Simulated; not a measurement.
# Ti2Te2Se: one candidate of a structure search, part 2 of 2

The task: take a trial cell of Ti2Te2Se to zero force and stress.

DFT PBE, scalar-relativistic, plane waves, PAW.

## Step 4: Full relaxation

The end of the coarse run is made exact in the group found at a tolerance of 0.06 Å and reduced to its primitive cell. The moments had died out, so spin is switched off.

input.yaml reads:

```yaml
crystal:
  lattice:
    - [4.3099101651, 0.0, 0.0]
    - [0.0, 4.3099101651, 0.0]
    - [0.0, 0.0, 6.6796202439]
  atoms:
    - { symbol: Ti, position: [0.5, 0.0, 0.5] }
    - { symbol: Ti, position: [0.0, 0.5, 0.5] }
    - { symbol: Te, position: [0.5, 0.5, 0.7667212198] }
    - { symbol: Te, position: [0.5, 0.5, 0.2332787802] }
    - { symbol: Se, position: [0.0, 0.0, 0.0] }
basis:
  ecutwfc: 420
kpoints:
  mp_grid: { grid: [10, 10, 6] }
hamiltonian:
  xc: pbe
scf:
  occupations: { method: gaussian, width: 0.1 }
output:
  forces: true
  stress: true
  eigenvalues: true
relax:
  adjacent_minimum: "off"
  f_tol: 0.01
  max_steps: 80
  cell: { stress_tol: 0.05 }
```

On the command line:

```bash
$ dft run input.yaml --threads 1 --pin off --max-ram 2560MiB --backend cpu --events-out ev --progress --plain --runs-dir out
```

The log of the run:

```text
Warning: RAYON_NUM_THREADS=1 ignored (pool sized by the plan → 1); use --threads N
Engine: dft, aarch64-unknown-linux-gnu
Pseudopotentials: kind: paw
Pseudopotential: Ti, paw, valence charge 12, recommended cutoff 420 eV (normal), Ti.paw
Pseudopotential: Te, paw, valence charge 16, recommended cutoff 420 eV (normal), Te.paw
Pseudopotential: Se, paw, valence charge 16, recommended cutoff 420 eV (normal), Se.paw
Functional definition: PBE
  parameter kappa = 0.804
  parameter beta = 0.06672455060314922
  exchange = pbe_x(kappa = kappa, mu = beta*pi^2/3)
  correlation = pbe_c(beta = beta)
Crystal: 5 atoms, lattice volume = 124.076 Å³
Basis set: ecut = 420 eV, 2447 PW (Γ), exchange–correlation on 60×60×90 points (8 copies of the dense FFT grid, shifted against one another)
Bands: 44, of which v1, the nominal top of the filled ones, is band 36 counted from 1 (35 counted from 0)
Symmetry: 16 space group operations
Space group: P4/mmm (ITA 123), of the structure as read, at distance tolerance 5.0e-5 Å
k-points: 84 of 600
Non-local potential: Ti, projectors of the file, l = 0: 3, l = 1: 2, l = 2: 3, l = 3: 1
Non-local potential: Te, projectors of the file, l = 0: 2, l = 1: 2, l = 2: 2, l = 3: 2
Non-local potential: Se, projectors of the file, l = 0: 2, l = 1: 2, l = 2: 3, l = 3: 1
PAW form: soft (Blöchl's): semilocal exchange-correlation on the pseudo side does not see the compensation charge
PAW one-centre angular grid: Ti, 590 points (default); XC on 64 Gauss nodes
PAW one-centre angular grid: Te, 590 points (default); XC on 64 Gauss nodes
PAW one-centre angular grid: Se, 590 points (default); XC on 64 Gauss nodes
Initial density: superposition of atomic densities (neutral atoms: chi_scale 0, normalization atom), corrected by the library's trained network
Initial wavefunctions: pseudopotential atomic-orbital guess
Functional: x = pbe(κ = 0.804, μ = 0.2195149727645171), c = pbe(β = 0.06672455060314922)
SCF iter   1: F=—  HF=-24428.092401 eV  |F-HF|=—  |Δ(HF+E_count)|=         —  Δρ=9.30e-3  dr2=2.80e-1  ethr=1.77e-3  ⟨swp⟩=6.3  Hψ=14244  notcnv=0
preconditioner: auto → Kerker (q_TF=auto, 2.492 Å⁻¹)  [metal: Δε(μ)=0.007 eV  Ē_g=5.754 eV  σ=0.100 eV  W_gap=0.04  n_scr=36 (ndim 8)  ℏωp=17.0 eV  f_vac=0.000  D(μ)=3.81/eV (n_scr^D=28)]
SCF iter   2: F=—  HF=-24428.079627 eV  |F-HF|=—  |Δ(HF+E_count)|=   1.28e-2  Δρ=4.73e-3  dr2=7.48e-2  ethr=3.88e-4  ⟨swp⟩=1.3  Hψ=4425  notcnv=0
SCF iter   3: F=—  HF=-24428.075682 eV  |F-HF|=—  |Δ(HF+E_count)|=   3.94e-3  Δρ=6.83e-4  dr2=1.16e-3  ethr=1.04e-4  ⟨swp⟩=1.8  Hψ=3656  notcnv=0
SCF iter   4: F=—  HF=-24428.075623 eV  |F-HF|=—  |Δ(HF+E_count)|=   5.96e-5  Δρ=2.70e-4  dr2=9.81e-5  ethr=1.61e-6  ⟨swp⟩=2.0  Hψ=5616  notcnv=0
SCF iter   5: F=—  HF=-24428.075483 eV  |F-HF|=—  |Δ(HF+E_count)|=   1.40e-4  Δρ=7.03e-5  dr2=1.10e-5  ethr=1.36e-7  ⟨swp⟩=2.0  Hψ=4627  notcnv=0
SCF iter   6: F=—  HF=-24428.075483 eV  |F-HF|=—  |Δ(HF+E_count)|=   5.14e-7  Δρ=2.61e-5  dr2=1.49e-6  ethr=1.52e-8  ⟨swp⟩=2.0  Hψ=6416  notcnv=0  defer=1
SCF iter   7: F=—  HF=-24428.075483 eV  |F-HF|=—  |Δ(HF+E_count)|=   5.33e-7  Δρ=1.13e-5  dr2=1.68e-7  ethr=2.07e-9  ⟨swp⟩=2.0  Hψ=6421  notcnv=0  defer=1
SCF iter   8: F=-24428.075483 eV  HF=-24428.075483 eV  |F-HF|=6.90e-9  |Δ(HF+E_count)|=   9.69e-8  Δρ=3.18e-6  dr2=1.71e-8  ethr=1.39e-10  ⟨swp⟩=8.9  Hψ=14626  notcnv=0
SCF 1 converged in 8 iterations: F = -24428.075483 eV  dr2 = 1.71e-8
relax step   1: F+E_penalty+E_count = -24428.07548269 eV  Δ(F+E_penalty+E_count) = +0.000e0 eV  max|allowed force component| = 4.621e-2 eV/Å  Δτ_max = 0.0000 Å  P = -0.015 GPa  Ω = 124.076 Å³  (8 SCF iters, dr2 threshold 1.00e-7 eV, accepted)
[... from here on, the SCF cycles and remarks between the steps are left out ...]
relax step   2: F+E_penalty+E_count = -24428.08379681 eV  Δ(F+E_penalty+E_count) = -8.314e-3 eV  max|allowed force component| = 1.276e-2 eV/Å  Δτ_max = 0.0079 Å  P = +0.018 GPa  Ω = 123.656 Å³  energy of the carried Pulay correction = +5.387e-5 eV  (6 SCF iters, dr2 threshold 5.00e-7 eV, accepted)
relax step   3: F+E_penalty+E_count = -24428.09888188 eV  Δ(F+E_penalty+E_count) = -1.509e-2 eV  max|allowed force component| = 1.709e-1 eV/Å  Δτ_max = 0.0140 Å  P = +0.335 GPa  Ω = 123.464 Å³  energy of the carried Pulay correction = +7.848e-5 eV  (7 SCF iters, dr2 threshold 5.00e-7 eV, accepted)
relax step   4: F+E_penalty+E_count = -24428.09677191 eV  Δ(F+E_penalty+E_count) = +2.110e-3 eV  max|allowed force component| = 5.810e-1 eV/Å  Δτ_max = 0.0361 Å  P = -0.864 GPa  Ω = 123.532 Å³  energy of the carried Pulay correction = +6.974e-5 eV  (7 SCF iters, dr2 threshold 5.00e-7 eV, rejected (line search))
relax step   5: F+E_penalty+E_count = -24428.11248581 eV  Δ(F+E_penalty+E_count) = -1.360e-2 eV  max|allowed force component| = 5.052e-2 eV/Å  Δτ_max = 0.0037 Å  P = +0.003 GPa  Ω = 123.718 Å³  energy of the carried Pulay correction = +4.588e-5 eV  (10 SCF iters, accepted)
relax step   6: F+E_penalty+E_count = -24428.13251176 eV  Δ(F+E_penalty+E_count) = -2.003e-2 eV  max|allowed force component| = 1.914e-1 eV/Å  Δτ_max = 0.0125 Å  P = -0.087 GPa  Ω = 123.993 Å³  energy of the carried Pulay correction = +1.064e-5 eV  (6 SCF iters, dr2 threshold 5.00e-7 eV, accepted)
relax step   7: F+E_penalty+E_count = -24428.19838200 eV  Δ(F+E_penalty+E_count) = -6.587e-2 eV  max|allowed force component| = 2.654e-1 eV/Å  Δτ_max = 0.0283 Å  P = -0.291 GPa  Ω = 124.331 Å³  energy of the carried Pulay correction = -3.258e-5 eV  (7 SCF iters, dr2 threshold 5.00e-7 eV, accepted)
relax step   8: F+E_penalty+E_count = -24428.30722471 eV  Δ(F+E_penalty+E_count) = -1.088e-1 eV  max|allowed force component| = 1.075e-1 eV/Å  Δτ_max = 0.0389 Å  P = -0.473 GPa  Ω = 123.740 Å³  energy of the carried Pulay correction = +4.308e-5 eV  (7 SCF iters, dr2 threshold 5.00e-7 eV, accepted)
relax step   9: F+E_penalty+E_count = -24428.34817495 eV  Δ(F+E_penalty+E_count) = -4.095e-2 eV  max|allowed force component| = 4.102e-2 eV/Å  Δτ_max = 0.0293 Å  P = +0.293 GPa  Ω = 120.346 Å³  energy of the carried Pulay correction = +4.844e-4 eV  (8 SCF iters, dr2 threshold 5.00e-7 eV, accepted)
relax step  10: F+E_penalty+E_count = -24428.34778320 eV  Δ(F+E_penalty+E_count) = +3.917e-4 eV  max|allowed force component| = 1.843e-1 eV/Å  Δτ_max = 0.0190 Å  P = -0.648 GPa  Ω = 121.700 Å³  energy of the carried Pulay correction = +3.070e-4 eV  (8 SCF iters, dr2 threshold 5.00e-7 eV, rejected (line search))
relax step  11: F+E_penalty+E_count = -24428.35098312 eV  Δ(F+E_penalty+E_count) = -2.808e-3 eV  max|allowed force component| = 1.471e-3 eV/Å  Δτ_max = 0.0038 Å  P = +0.056 GPa  Ω = 120.895 Å³  energy of the carried Pulay correction = +4.122e-4 eV  (11 SCF iters, accepted)
relax step  12: F+E_penalty+E_count = -24428.35159804 eV  Δ(F+E_penalty+E_count) = -6.149e-4 eV  max|allowed force component| = 3.533e-3 eV/Å  Δτ_max = 0.0038 Å  P = +0.082 GPa  Ω = 120.971 Å³  energy of the carried Pulay correction = +4.023e-4 eV  (6 SCF iters, dr2 threshold 1.03e-7 eV, accepted)
relax step  13: F+E_penalty+E_count = -24428.35162888 eV  Δ(F+E_penalty+E_count) = -3.084e-5 eV  max|allowed force component| = 1.297e-3 eV/Å  Δτ_max = 0.0022 Å  P = -0.020 GPa  Ω = 121.257 Å³  energy of the carried Pulay correction = +3.648e-4 eV  (7 SCF iters, dr2 threshold 2.20e-8 eV, accepted)
relax step  14: F+E_penalty+E_count = -24428.41927368 eV  Δ(F+E_penalty+E_count) = -6.764e-2 eV  max|allowed force component| = 2.805e-3 eV/Å  Δτ_max = 0.0000 Å  P = +0.861 GPa  Ω = 121.257 Å³  stress off target by 2.42e0 GPa  SCF on the basis re-selected at this cell (its energy is not comparable with the rows above)  (9 SCF iters)
relax step  15: F+E_penalty+E_count = -24428.45021918 eV  Δ(F+E_penalty+E_count) = -3.095e-2 eV  max|allowed force component| = 8.078e-3 eV/Å  Δτ_max = 0.0235 Å  P = +0.538 GPa  Ω = 122.560 Å³  energy of the carried Pulay correction = -1.880e-4 eV  (7 SCF iters, dr2 threshold 5.00e-7 eV, accepted)
relax step  16: F+E_penalty+E_count = -24428.46843672 eV  Δ(F+E_penalty+E_count) = -1.822e-2 eV  max|allowed force component| = 1.041e-2 eV/Å  Δτ_max = 0.0387 Å  P = +0.274 GPa  Ω = 124.726 Å³  energy of the carried Pulay correction = -4.948e-4 eV  (8 SCF iters, dr2 threshold 5.00e-7 eV, accepted)
relax step  17: F+E_penalty+E_count = -24428.46967548 eV  Δ(F+E_penalty+E_count) = -1.239e-3 eV  max|allowed force component| = 6.379e-3 eV/Å  Δτ_max = 0.0110 Å  P = +0.015 GPa  Ω = 126.029 Å³  energy of the carried Pulay correction = -6.630e-4 eV  (8 SCF iters, dr2 threshold 2.11e-7 eV, accepted)
relax step  18: F+E_penalty+E_count = -24428.46961781 eV  Δ(F+E_penalty+E_count) = +5.766e-5 eV  max|allowed force component| = 3.561e-2 eV/Å  Δτ_max = 0.0074 Å  P = +0.113 GPa  Ω = 126.311 Å³  energy of the carried Pulay correction = -7.010e-4 eV  (8 SCF iters, dr2 threshold 8.04e-9 eV, rejected (line search))
relax step  19: F+E_penalty+E_count = -24428.46973374 eV  Δ(F+E_penalty+E_count) = -5.827e-5 eV  max|allowed force component| = 8.437e-4 eV/Å  Δτ_max = 0.0025 Å  P = +0.016 GPa  Ω = 126.178 Å³  energy of the carried Pulay correction = -6.830e-4 eV  (10 SCF iters, accepted)
relax step  20: F+E_penalty+E_count = -24428.46974671 eV  Δ(F+E_penalty+E_count) = -1.297e-5 eV  max|allowed force component| = 4.696e-5 eV/Å  Δτ_max = 0.0028 Å  P = -0.000 GPa  Ω = 126.375 Å³  energy of the carried Pulay correction = -7.094e-4 eV  (10 SCF iters, accepted)
relax step  21: F+E_penalty+E_count = -24428.47052005 eV  Δ(F+E_penalty+E_count) = -7.733e-4 eV  max|allowed force component| = 1.031e-4 eV/Å  Δτ_max = 0.0000 Å  P = +0.004 GPa  Ω = 126.375 Å³  stress off target by 1.47e-2 GPa  SCF on the basis re-selected at this cell (its energy is not comparable with the rows above)  (7 SCF iters)
basis re-selected at this cell: Δ(F+E_penalty+E_count) = -7.733e-4 eV, ΔP = +0.004 GPa vs the last step (what re-selecting the basis moved, of the pressure what is left beyond the Pulay correction that the steps carried, after the strain that the cell walked since its last selection, with what the two solves' SCF thresholds leave and, on support functions, any second-order correction that the steps lacked; it is no measure of the basis error at this ecutwfc). This SCF's stress stands 1.47e-2 GPa from its target on what of the cell is left free (relax.cell.stress_tol is 5.00e-2 GPa) and its largest allowed force component is 1.03e-4 eV/Å (relax.f_tol is 1.00e-2 eV/Å): within both
SCF converged after 7 iterations
Free energy (F): -24428.470520 eV
Harris-Foulkes:  -24428.470520 eV  (|F-HF|=3.64e-12)
Internal energy: -24428.441124 eV  (E = F + TS)
E sigma→0 (E₀):  -24428.455822 eV
Entropy (-TS):   -0.029396 eV (-5.879 meV/atom)
Fermi energy:    9.365551 eV
--- Per-component energies (eV) ---
  E_band       = -1249.138695
  E_kinetic    = 1024.677379
  E_local      = -7027.334590  (includes V_loc(G=0)·N_el)
  E_nonlocal   = -1196.513015
  E_hartree    = 3692.830489
  E_xc         = -546.250741
  E_vxc        = -548.437994  (∫ρ·V_xc dr)
  E_paw        = -13333.769469  (= ΣΔE_a)
  E_vpaw       = -887.190945  (= ΣTr[D̂ρ^β])
  E_aug_tail   = -0.000704  (compensation charges beyond the density's cutoff)
  E_ewald      = -7042.080473
  E_smearing   = -0.029396  (= −TS)
  E_closure    = -0.000000  (closes the sum)
  Σ components = -24428.470520   (vs F -24428.470520, Δ=0.00e0)
--- Forces (eV/Å), atoms counted from 1 ---
  atom   1  Ti    -0.00000000     0.00000000     0.00000000
  atom   2  Ti     0.00000000     0.00000000     0.00000000
  atom   3  Te     0.00000000     0.00000000    -0.00010311
  atom   4  Te     0.00000000     0.00000000     0.00010311
  atom   5  Se     0.00000000     0.00000000     0.00000000
  max |Σ_I F_I| component: 1.46e-29 eV/Å
--- Stress (GPa, compression-positive) ---
       -0.000978       0.000000       0.000000
        0.000000      -0.000978       0.000000
        0.000000       0.000000       0.014737
  P = ⅓ Tr σ = 0.0043 GPa (0.043 kbar)
--- Band table (eV; the first three rows and the last of 84) ---
  k-point 0: bands = ["-47.2097", "-47.0151", "-37.7327", "-37.7323", "-37.6426", "-37.6426", "-37.6124", "-27.1219", "-27.1219", "-27.1183", "-27.1177", "-27.1177", "-27.1166", "-27.1155", "-27.1152", "-27.0992", "-27.0992", "-23.6943", "-23.6943", "-23.5556", "-23.3723", "-23.0818", "-23.0818", "-3.0837", "-1.7326", "-1.5749", "4.9647", "6.7337", "7.1385", "7.5325", "7.5325", "8.3545", "8.4025", "8.4025", "9.1098", "10.0248", "10.2377", "10.2377", "10.8344", "11.7140", "11.7140", "12.4663", "12.4663", "13.0438"]
[... 3 lines left out ...]
--- Relaxed structure (19 steps of the walk, 16 accepted, 2 SCFs on fresh bases) ---
  F+E_penalty+E_count = -24428.47052005 eV   max|allowed force component| = 1.031e-4 eV/Å   (the final SCF, on the basis selected at the relaxed cell)
  cell:  # Å, volume = 126.3747 Å³
    - [3.8097774252086536, 7.697051125708753e-34, 0.0]
    - [7.697051125708753e-34, 3.8097774252086536, 0.0]
    - [0.0, 0.0, 8.706845392256792]
  atoms:
    - { symbol: Ti, position: [0.5, -1.19853829369402e-35, 0.5] }
    - { symbol: Ti, position: [-3.774751953560264e-35, 0.5, 0.5] }
    - { symbol: Te, position: [0.5, 0.5, 0.7391010864025388] }
    - { symbol: Te, position: [0.5, 0.5, 0.2608989135974613] }
    - { symbol: Se, position: [2.3564925490433992e-36, 1.5092462001604821e-35, 1.0388156288142285e-19] }
```

Run time: 11 min. Hardware: 1 thread of Arm Neoverse V2, shared host; peak memory 0.63 GiB.

The steps of the relaxation:

```
step  energy from step 1 (eV/cell)  largest force component (eV/Å)  pressure (GPa)  volume (Å³)
   1                        0.0000                          0.0462           -0.01       124.08
   2                       -0.0083                          0.0128            0.02       123.66
   3                       -0.0234                          0.1709            0.33       123.46
   4                       -0.0213                          0.5810           -0.86       123.53
   5                       -0.0370                          0.0505            0.00       123.72
   6                       -0.0570                          0.1914           -0.09       123.99
   7                       -0.1229                          0.2654           -0.29       124.33
   8                       -0.2317                          0.1075           -0.47       123.74
   9                       -0.2727                          0.0410            0.29       120.35
  10                       -0.2723                          0.1843           -0.65       121.70
  11                       -0.2755                          0.0015            0.06       120.90
  12                       -0.2761                          0.0035            0.08       120.97
  13                       -0.2761                          0.0013           -0.02       121.26
  14                       -0.3438                          0.0028            0.86       121.26
  15                       -0.3747                          0.0081            0.54       122.56
  16                       -0.3930                          0.0104            0.27       124.73
  17                       -0.3942                          0.0064            0.02       126.03
  18                       -0.3941                          0.0356            0.11       126.31
  19                       -0.3943                          0.0008            0.02       126.18
  20                       -0.3943                          0.0000            0.00       126.37
  21                       -0.3950                          0.0001            0.00       126.37
```

Step 1 is the start. Steps 14, 21 each repeat the geometry before them on a plane-wave basis chosen anew, so the energy can jump there without any move. Steps 4, 10, 18 were tried and not accepted.

|  | before | after | change |
| --- | --- | --- | --- |
| a (Å) | 4.310 | 3.810 | -11.6 % |
| b (Å) | 4.310 | 3.810 | -11.6 % |
| c (Å) | 6.680 | 8.707 | +30.3 % |
| volume (Å³/atom) | 24.82 | 25.27 | +1.9 % |
| shortest distance (Å) | 2.796 | 2.694 | -3.7 % |
| space group (0.01 Å) | P4/mmm | P4/mmm | same |

Forces and stress were held to the start's 16 operations: a distortion of lower symmetry was not tested.

## Step 5: Results

This closing draws on all 2 parts. Changes of volume or cell count from the first structure of part 1.

```
                              quantity                                                                      value
symmetry at the end (tolerance 0.05 Å)                                               space group P4/mmm (No. 123)
                     conventional cell  a = 3.810 Å, b = 3.810 Å, c = 8.707 Å, α = 90.00°, β = 90.00°, γ = 90.00°
                                volume                                                              25.27 Å³/atom
              energy over the elements                                                              -0.03 eV/atom
                       gap on the mesh                                                               none (metal)
```

The space group P4/mmm (No. 123) is kept, and the volume per atom grows by 3.7 % from the first guess. The formation energy of this structure is too near zero to say whether it is bound against the elements. No finished test with a distortion of lower symmetry is shown, so the end may be a saddle point. Spin-orbit coupling is left out for Te. Other magnetic orders were not searched.
